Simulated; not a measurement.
# MgScAlO4: lattice vibrations and screening, part 4 of 4

This session takes MgScAlO4 and sets out to relax the cell, tighten the relaxation for response calculations, compute its response and compute the phonons at Γ and, if it has a gap, its response to an electric field.

DFT PBE, scalar-relativistic, plane waves, PAW.

## (5) Linear response at Γ

Input file input.yaml:

```yaml
crystal:
  lattice:
    - [1.635128437, 0.9440418433, 8.341812817]
    - [-1.635128437, 0.9440418433, 8.341812817]
    - [0.0, -1.8880836866, 8.341812817]
  atoms:
    - { symbol: Mg, position: [0.782899044, 0.782899044, 0.782899044] }
    - { symbol: Sc, position: [0.9954408632, 0.9954408632, 0.9954408632] }
    - { symbol: Al, position: [0.2132815672, 0.2132815672, 0.2132815672] }
    - { symbol: O, position: [0.8792289195, 0.8792289195, 0.8792289195] }
    - { symbol: O, position: [0.1380552116, 0.1380552116, 0.1380552116] }
    - { symbol: O, position: [0.7030305236, 0.7030305236, 0.7030305236] }
    - { symbol: O, position: [0.2877605308, 0.2877605308, 0.2877605308] }
basis:
  ecutwfc: 420
kpoints:
  mp_grid: { grid: [3, 3, 3] }
hamiltonian:
  xc: pbe
scf:
  occupations: { method: fixed }
output:
  eigenvalues: true
phonons:
  method: dfpt
  dielectric: true
  rigid_motions: translations
  eigenvectors: true
```

Run with:

```bash
> dft run input.yaml --threads 1 --pin off --max-ram 2560MiB --backend cpu --events-out ev --progress --plain --runs-dir out
```

Log:

```text
Warning: RAYON_NUM_THREADS=1 ignored (pool sized by the plan → 1); use --threads N
Engine: dft, x86_64-unknown-linux-gnu
Pseudopotentials: kind: paw
Pseudopotential: Mg, paw, valence charge 10, recommended cutoff 420 eV (normal), Mg.paw
Pseudopotential: Sc, paw, valence charge 11, recommended cutoff 420 eV (normal), Sc.paw
Pseudopotential: Al, paw, valence charge 3, recommended cutoff 420 eV (normal), Al.paw
Pseudopotential: O, paw, valence charge 6, recommended cutoff 420 eV (normal), O.paw
Functional definition: PBE
  parameter kappa = 0.804
  parameter beta = 0.06672455060314922
  exchange = pbe_x(kappa = kappa, mu = beta*pi^2/3)
  correlation = pbe_c(beta = beta)
Crystal: 7 atoms, lattice volume = 77.260 Å³
Basis set: ecut = 420 eV, 1527 PW (Γ), exchange–correlation on 120×120×120 points (8 copies of the dense FFT grid, shifted against one another)
Bands: 31, of which v1, the nominal top of the filled ones, is band 24 counted from 1 (23 counted from 0)
Symmetry: 6 space group operations
k-points: 10 of 27 (irreducible under 2 space group operations, time reversal used)
Non-local potential: Mg, projectors of the file, l = 0: 3, l = 1: 2, l = 2: 1
Non-local potential: Sc, projectors of the file, l = 0: 3, l = 1: 2, l = 2: 3, l = 3: 1
Non-local potential: Al, projectors of the file, l = 0: 2, l = 1: 2, l = 2: 1
Non-local potential: O, projectors of the file, l = 0: 2, l = 1: 2, l = 2: 1
PAW form: soft (Blöchl's): semilocal exchange-correlation on the pseudo side does not see the compensation charge
PAW one-centre angular grid: Mg, 110 points (default); XC on 64 Gauss nodes
PAW one-centre angular grid: Sc, 590 points (default); XC on 64 Gauss nodes
PAW one-centre angular grid: Al, 110 points (default); XC on 64 Gauss nodes
PAW one-centre angular grid: O, 110 points (default); XC on 64 Gauss nodes
Initial density: superposition of atomic densities (neutral atoms: chi_scale 0, normalization atom), corrected by the library's trained network
Initial wavefunctions: pseudopotential atomic-orbital guess
Functional: x = pbe(κ = 0.804, μ = 0.2195149727645171), c = pbe(β = 0.06672455060314922)
SCF iter   1: F=—  HF=-6878.495528 eV  |F-HF|=—  |Δ(HF+E_count)|=         —  Δρ=2.25e-3  dr2=4.86e-3  ethr=1.77e-3  ⟨swp⟩=4.2  Hψ=1167  notcnv=0  defer=38
preconditioner: auto → Resta (q_TF=auto, 2.520 Å⁻¹)  ε∞=3.9  [insulator: Δε(μ)=4.281 eV  Ē_g=15.375 eV  n_scr=24 (ndim 8)  ℏωp=26.0 eV  f_vac=0.013  ε∞_Penn≈3.9]
SCF iter   2: F=—  HF=-6878.494682 eV  |F-HF|=—  |Δ(HF+E_count)|=   8.46e-4  Δρ=1.08e-3  dr2=7.57e-4  ethr=1.01e-5  ⟨swp⟩=2.1  Hψ=557  notcnv=0  defer=48
SCF iter   3: F=—  HF=-6878.494766 eV  |F-HF|=—  |Δ(HF+E_count)|=   8.42e-5  Δρ=4.73e-4  dr2=2.26e-4  ethr=1.58e-6  ⟨swp⟩=2.0  Hψ=439  notcnv=0  defer=42
SCF iter   4: F=—  HF=-6878.494832 eV  |F-HF|=—  |Δ(HF+E_count)|=   6.60e-5  Δρ=1.38e-4  dr2=1.42e-5  ethr=4.71e-7  ⟨swp⟩=2.0  Hψ=443  notcnv=0  defer=40
SCF iter   5: F=—  HF=-6878.494835 eV  |F-HF|=—  |Δ(HF+E_count)|=   2.73e-6  Δρ=6.56e-5  dr2=3.21e-6  ethr=2.97e-8  ⟨swp⟩=2.0  Hψ=448  notcnv=0  defer=23
SCF iter   6: F=—  HF=-6878.494768 eV  |F-HF|=—  |Δ(HF+E_count)|=   6.75e-5  Δρ=2.14e-5  dr2=3.24e-7  ethr=6.69e-9  ⟨swp⟩=2.0  Hψ=435  notcnv=0  defer=23
SCF iter   7: F=—  HF=-6878.494768 eV  |F-HF|=—  |Δ(HF+E_count)|=   2.11e-7  Δρ=6.81e-6  dr2=3.40e-8  ethr=6.75e-10  ⟨swp⟩=2.0  Hψ=497  notcnv=0  defer=23
SCF iter   8: F=—  HF=-6878.494768 eV  |F-HF|=—  |Δ(HF+E_count)|=   3.08e-8  Δρ=3.71e-6  dr2=7.71e-9  ethr=7.08e-11  ⟨swp⟩=2.0  Hψ=439  notcnv=0  defer=23
SCF iter   9: F=—  HF=-6878.494768 eV  |F-HF|=—  |Δ(HF+E_count)|=   1.64e-9  Δρ=1.52e-6  dr2=1.56e-9  ethr=1.61e-11  ⟨swp⟩=2.0  Hψ=447  notcnv=0  defer=23
SCF iter  10: F=—  HF=-6878.494768 eV  |F-HF|=—  |Δ(HF+E_count)|=  3.77e-10  Δρ=4.22e-7  dr2=1.33e-10  ethr=3.24e-12  ⟨swp⟩=2.0  Hψ=428  notcnv=0  defer=23
SCF iter  11: F=-6878.494768 eV  HF=-6878.494768 eV  |F-HF|=2.73e-12  |Δ(HF+E_count)|=  8.64e-11  Δρ=2.13e-7  dr2=2.55e-11  ethr=1.00e-12  ⟨swp⟩=11.8  Hψ=1790  notcnv=0
SCF 1 converged in 11 iterations: F = -6878.494768 eV  dr2 = 2.55e-11
NSCF: frozen V_eff on 10 k-points
DFPT response loops at Γ: preconditioner auto → Resta (q_TF=auto, 2.520 Å⁻¹)  ε∞=3.7 (no band partly filled); β = 1.00, the filter's whole step (`scf.mixing.beta` (0.50) is not read by the response loops at its default; to damp them type it under 1.00, their step now; it binds the ground state too); Broyden in place of MSR1
── the response to a field inside a basis, on 6×6×6 k-points: an SCF that follows is theirs, and a resumed run solves both again ──
Bands: 25, of which v1, the nominal top of the filled ones, is band 24 counted from 1 (23 counted from 0)
k-points: 28 of 216 (time reversal used)
Initial density: handed on by an earlier stage of this run
Initial wavefunctions: pseudopotential atomic-orbital guess (no wavefunctions were taken with the density)
Eigensolver: Dense (28 Hₖ)
SCF iter   1: F=—  HF=-6878.503492 eV  |F-HF|=—  |Δ(HF+E_count)|=         —  Δρ=8.70e-4  dr2=3.84e-4  ethr=1.00e-1
preconditioner: auto → Resta (q_TF=auto, 2.520 Å⁻¹)  ε∞=4.7  [insulator: Δε(μ)=4.297 eV  Ē_g=13.599 eV  n_scr=24 (ndim 8)  ℏωp=26.0 eV  f_vac=0.014  ε∞_Penn≈4.7]
SCF iter   2: F=—  HF=-6878.503426 eV  |F-HF|=—  |Δ(HF+E_count)|=   6.66e-5  Δρ=4.65e-4  dr2=6.02e-5  ethr=7.99e-7
SCF iter   3: F=—  HF=-6878.503419 eV  |F-HF|=—  |Δ(HF+E_count)|=   6.81e-6  Δρ=1.81e-4  dr2=1.86e-5  ethr=1.25e-7
SCF iter   4: F=—  HF=-6878.503417 eV  |F-HF|=—  |Δ(HF+E_count)|=   1.99e-6  Δρ=3.41e-5  dr2=9.65e-7  ethr=3.87e-8
SCF iter   5: F=—  HF=-6878.503417 eV  |F-HF|=—  |Δ(HF+E_count)|=   2.50e-7  Δρ=1.93e-5  dr2=2.12e-7  ethr=2.01e-9
SCF iter   6: F=-6878.503417 eV  HF=-6878.503417 eV  |F-HF|=1.01e-9  |Δ(HF+E_count)|=   1.18e-7  Δρ=5.44e-6  dr2=2.20e-8  ethr=4.41e-10
SCF 1 converged in 6 iterations: F = -6878.503417 eV  dr2 = 2.20e-8
DFPT response loops at Γ: mixed as the last ones told, above
WARN: field response: ε∞ stands inside a basis, on 6×6×6 points; the force constants stand on the 3×3×3 k-mesh, whose period is 10.55 times the interband length at k = (0.0000, 0.0000, 0.0000), direct gap 4.270 eV, under 14: take them and everything formed from them as unconverged, and compare with a denser kpoints.mp_grid
SCF converged after 11 iterations
Free energy (F): -6878.494768 eV
Harris-Foulkes:  -6878.494768 eV  (|F-HF|=2.73e-12)
Internal energy: -6878.494768 eV  (E = F + TS)
E sigma→0 (E₀):  -6878.494768 eV
Fermi energy:    6.902529 eV
--- Per-component energies (eV) ---
  E_band       = -477.414201
  E_kinetic    = 1074.609616
  E_local      = -3827.332698  (includes V_loc(G=0)·N_el)
  E_nonlocal   = 373.808006
  E_hartree    = 1384.878608
  E_xc         = -474.786387
  E_vxc        = -580.899855  (∫ρ·V_xc dr)
  E_paw        = -2346.175692  (= ΣΔE_a)
  E_vpaw       = -287.366621  (= ΣTr[D̂ρ^β])
  E_aug_tail   = 0.010066  (compensation charges beyond the density's cutoff)
  E_ewald      = -3063.506286
  E_smearing   = -0.000000  (= −TS)
  E_closure    = -0.000000  (closes the sum)
  Σ components = -6878.494768   (vs F -6878.494768, Δ=0.00e0)
--- Band table (eV; the first three rows and the last of 10) ---
  k-point 0: bands = ["-65.0618", "-40.3956", "-31.8255", "-31.8127", "-31.8127", "-19.1617", "-18.8171", "-18.8171", "-11.1209", "-9.5845", "-9.2457", "-8.4466", "2.5970", "3.9538", "4.0507", "4.0507", "4.7104", "4.7104", "4.7255", "6.0347", "6.0347", "6.6839", "6.6839", "6.9025", "11.1729", "11.7840", "11.7840", "12.3848", "13.9332", "14.5973", "14.5973"]
  k-point 1: bands = ["-65.0605", "-40.3589", "-31.8357", "-31.8225", "-31.8177", "-19.2063", "-19.0558", "-18.8832", "-10.5058", "-9.2020", "-9.0720", "-8.6266", "1.6638", "3.2003", "3.5659", "3.7239", "4.2462", "4.7380", "5.1518", "5.6651", "5.8001", "6.0569", "6.2634", "6.6502", "11.5233", "12.4387", "12.6419", "13.4120", "13.9395", "14.6001", "14.9811"]
  k-point 2: bands = ["-65.0605", "-40.3589", "-31.8357", "-31.8225", "-31.8177", "-19.2063", "-19.0558", "-18.8832", "-10.5058", "-9.2020", "-9.0720", "-8.6266", "1.6638", "3.2003", "3.5659", "3.7239", "4.2462", "4.7380", "5.1518", "5.6651", "5.8001", "6.0569", "6.2634", "6.6502", "11.5233", "12.4387", "12.6419", "13.4120", "13.9395", "14.6001", "14.9811"]
  k-point 9: bands = ["-65.0605", "-40.3589", "-31.8357", "-31.8225", "-31.8177", "-19.2063", "-19.0558", "-18.8832", "-10.5031", "-9.2340", "-9.0405", "-8.6288", "1.6638", "3.2148", "3.5708", "3.7150", "4.2118", "4.9045", "5.0913", "5.3604", "5.9978", "6.1207", "6.1920", "6.6941", "11.5257", "12.4404", "12.6430", "13.2384", "14.0927", "14.6010", "14.9534"]
--- Phonons (Γ-DFPT): 14 representative perturbations + reference, on 10 of 27 k-points (Σ response iterations 51) ---
  k mesh reduced under 2 symmetry operations, with k and −k counted as one. Each operation leaves every solved perturbation unchanged. A smaller set is not considered because the run solves the response to a homogeneous field
  ASR residual: 8.645e-4 → 0.000e0 eV/Å²; symmetrization residual: 2.780e-5 eV/Å²
  ASR residual per site (eV/Å²): 3.97e-4 6.15e-5 5.39e-4 4.02e-4 2.88e-4 1.07e-4 8.65e-4
  Γ frequencies (cm⁻¹): 0.00 0.00 0.00 137.90 137.90 230.43 237.19 237.19 291.67 291.67 344.20 401.95 401.95 473.91 545.44 545.44 569.85 570.41 570.41 642.34 700.12
  ε∞ (high-frequency dielectric tensor):
        3.812334     0.000000     0.000000
        0.000000     3.812334    -0.000000
        0.000000    -0.000000     3.393532
  ε⁰ (static dielectric tensor: ions relaxed, cell fixed):
       15.287274     0.000000    -0.000000
        0.000000    15.287274     0.000000
       -0.000000     0.000000    12.241351
  ε⁰ − ε∞ (ionic part):
       11.474939     0.000000    -0.000000
        0.000000    11.474939     0.000000
       -0.000000     0.000000     8.847819
  softest optical mode at Γ: 137.90 cm⁻¹; the repairs (sum rule, projections) moved no ω² at Γ by more than (4.96 cm⁻¹)²
  Born effective charges Z* (e; rows j = field, columns β = displacement):
    site 0:
         1.78392    0.00000    0.00000
         0.00000    1.78392   -0.00000
         0.00000   -0.00000    2.40868
    site 1:
         4.25219    0.00000    0.00000
         0.00000    4.25219   -0.00000
         0.00000   -0.00000    2.62330
    site 2:
         2.70270    0.00000    0.00000
         0.00000    2.70270   -0.00000
         0.00000   -0.00000    3.13448
    site 3:
        -2.08974    0.00000    0.00000
         0.00000   -2.08974    0.00000
         0.00000    0.00000   -1.82564
    site 4:
        -1.72296    0.00000    0.00000
         0.00000   -1.72296    0.00000
         0.00000    0.00000   -2.26888
    site 5:
        -2.53136    0.00000    0.00000
         0.00000   -2.53136    0.00000
         0.00000    0.00000   -1.99607
    site 6:
        -2.39476    0.00000    0.00000
         0.00000   -2.39476    0.00000
        -0.00000    0.00000   -2.07588
  Z* charge neutrality: 4.323e-3 e pre-enforcement
  solved inside a basis spanned on kpoints, on 6×6×6 k-points, its susceptibility summed on 8×8×8: ε∞ is read to err by 1.1e-2, Z* by 2.4e-2 e (field_mesh: kpoints solves on kpoints); Z* is corrected for what the basis lacks
  optical modes at Γ without the LO–TO term, one row a degenerate level:
      ω (cm⁻¹)  modes    IR ((D/Å)²/amu)
        137.90      2             1.3200
        230.43      1             9.7640
        237.19      2             2.0775
        291.67      2            48.4220
        344.20      1             1.4994
        401.95      2             5.8300
        473.91      1            23.8032
        545.44      2            35.6066
        569.85      1             4.3216
        570.41      2             0.0108
        642.34      1             0.2603
        700.12      1             1.9800
  optical modes at Γ + LO–TO along q̂ = [1.0000, 0.0000, 0.0000]:
      ω (cm⁻¹)  modes    IR ((D/Å)²/amu)
        137.90      1             0.6600
        141.68      1             0.0319
        230.43      1             9.7640
        237.19      1             1.0388
        239.18      1             0.0162
        291.67      1            24.2110
        344.20      1             1.4994
        380.07      1             1.0741
        401.95      1             2.9150
        442.82      1             3.0682
        473.91      1            23.8032
        545.44      1            17.8033
        569.85      1             4.3216
        570.40      1             0.0003
        570.41      1             0.0054
        642.34      1             0.2603
        700.12      1             1.9800
        734.36      1            42.4428
  optical modes at Γ + LO–TO along q̂ = [0.0000, 1.0000, 0.0000]:
      ω (cm⁻¹)  modes    IR ((D/Å)²/amu)
        137.90      1             0.6600
        141.68      1             0.0319
        230.43      1             9.7640
        237.19      1             1.0388
        239.18      1             0.0162
        291.67      1            24.2110
        344.20      1             1.4994
        380.07      1             1.0741
        401.95      1             2.9150
        442.82      1             3.0682
        473.91      1            23.8032
        545.44      1            17.8033
        569.85      1             4.3216
        570.40      1             0.0003
        570.41      1             0.0054
        642.34      1             0.2603
        700.12      1             1.9800
        734.36      1            42.4428
  optical modes at Γ + LO–TO along q̂ = [0.0000, 0.0000, 1.0000]:
      ω (cm⁻¹)  modes    IR ((D/Å)²/amu)
        137.90      2             1.3200
        237.19      2             2.0775
        284.36      1             1.0094
        291.67      2            48.4220
        352.75      1             0.3240
        401.95      2             5.8300
        545.44      2            35.6066
        551.51      1             1.0600
        570.41      2             0.0108
        639.28      1             0.8149
        672.12      1             6.5275
        769.70      1            31.8926
```

Run time: 9.4 min. Hardware: 1 thread of Intel Xeon at 2.50GHz (Skylake/Cascade Lake), shared host; peak memory 0.9 GiB.

Optical levels at the zone centre, without the three acoustic modes and without the macroscopic field of LO modes (i: imaginary):

```tsv
cm⁻¹	THz	modes	IR intensity ((D/Å)²/amu)
138	4.13	2	1.32
230	6.91	1	9.76
237	7.11	2	2.08
292	8.74	2	48.42
344	10.32	1	1.50
402	12.05	2	5.83
474	14.21	1	23.80
545	16.35	2	35.61
570	17.08	1	4.32
570	17.10	2	0.01
642	19.26	1	0.26
700	20.99	1	1.98
```

Displacements in the lowest optical mode (138 cm⁻¹), eigenvector over the root of the mass, scaled so that the longest move is 1. It is one member of a degenerate level, so its direction within the level is arbitrary.

```tsv
atom	x	y	z
Mg1	0.00	-0.88	0.00
Sc2	0.00	1.00	0.00
Al3	0.00	-0.56	0.00
O4	0.00	-0.52	0.00
O5	0.00	-0.84	0.00
O6	0.00	0.51	0.00
O7	0.00	0.32	0.00
```

Displacements in the highest mode (700 cm⁻¹), eigenvector over the root of the mass, scaled so that the longest move is 1.

```tsv
atom	x	y	z
Mg1	0.00	0.00	-0.30
Sc2	0.00	0.00	0.02
Al3	0.00	0.00	0.46
O4	0.00	0.00	-0.10
O5	0.00	0.00	0.05
O6	0.00	0.00	0.66
O7	0.00	0.00	-1.00
```

Diagonal Born charges in e, distinct sites:

```tsv
atom	Z*xx	Z*yy	Z*zz	mean
Mg1	1.78	1.78	2.41	1.99
Sc2	4.25	4.25	2.62	3.71
Al3	2.70	2.70	3.13	2.85
O4	-2.09	-2.09	-1.83	-2.00
O5	-1.72	-1.72	-2.27	-1.90
O6	-2.53	-2.53	-2.00	-2.35
O7	-2.39	-2.39	-2.08	-2.29
```

Each polar mode adds Δε = (4.92064×10⁷/V)·S/ν² along x (S its oscillator strength in e²/amu, ν in cm⁻¹, V = 77.26 Å³):

```tsv
ν (cm⁻¹)	S_xx	Δε
137.9	0.0286	0.96
237.2	0.0450	0.51
291.7	1.0494	7.86
401.9	0.1263	0.50
545.4	0.7717	1.65
570.4	0.0002	0.00
```

The sum is 11.48; with ε∞,xx = 3.81 that makes 15.29, and the run's static tensor has 15.29.

## (6) Summary of results

What follows sums up all 4 parts.

```
                                                               quantity                                                                        value
                                            relaxed cell (conventional)  a = 3.270 Å, b = 3.270 Å, c = 25.025 Å, α = 90.00°, β = 90.00°, γ = 120.00°
                                                   space group (0.01 Å)                                                                R3m (No. 160)
                                                                 volume                                                                11.04 Å³/atom
formation energy (elements from runs with the same settings, not shown)                                                                -3.07 eV/atom
                              optical modes at Γ (without the LO field)                                                              138 to 700 cm⁻¹
                                                   ε∞, principal values                                                             3.39, 3.81, 3.81
                                                  ε0 with the ions free                                                             12.2, 15.3, 15.3
                                                      mean Born charges                             Mg +1.99, Sc +3.71, Al +2.85, O -2.35 to -1.90 e
                                                 LO modes for q along x                                                 142, 239, 380, 443, 734 cm⁻¹
```

What this shows: Relaxation left the volume within 0.5 % of the start. All optical modes at Γ are real, so no distortion that keeps the cell lowers the energy to second order; that says nothing of other wave vectors. By the run's own warning the mesh is too coarse for the force constants and what follows from them.
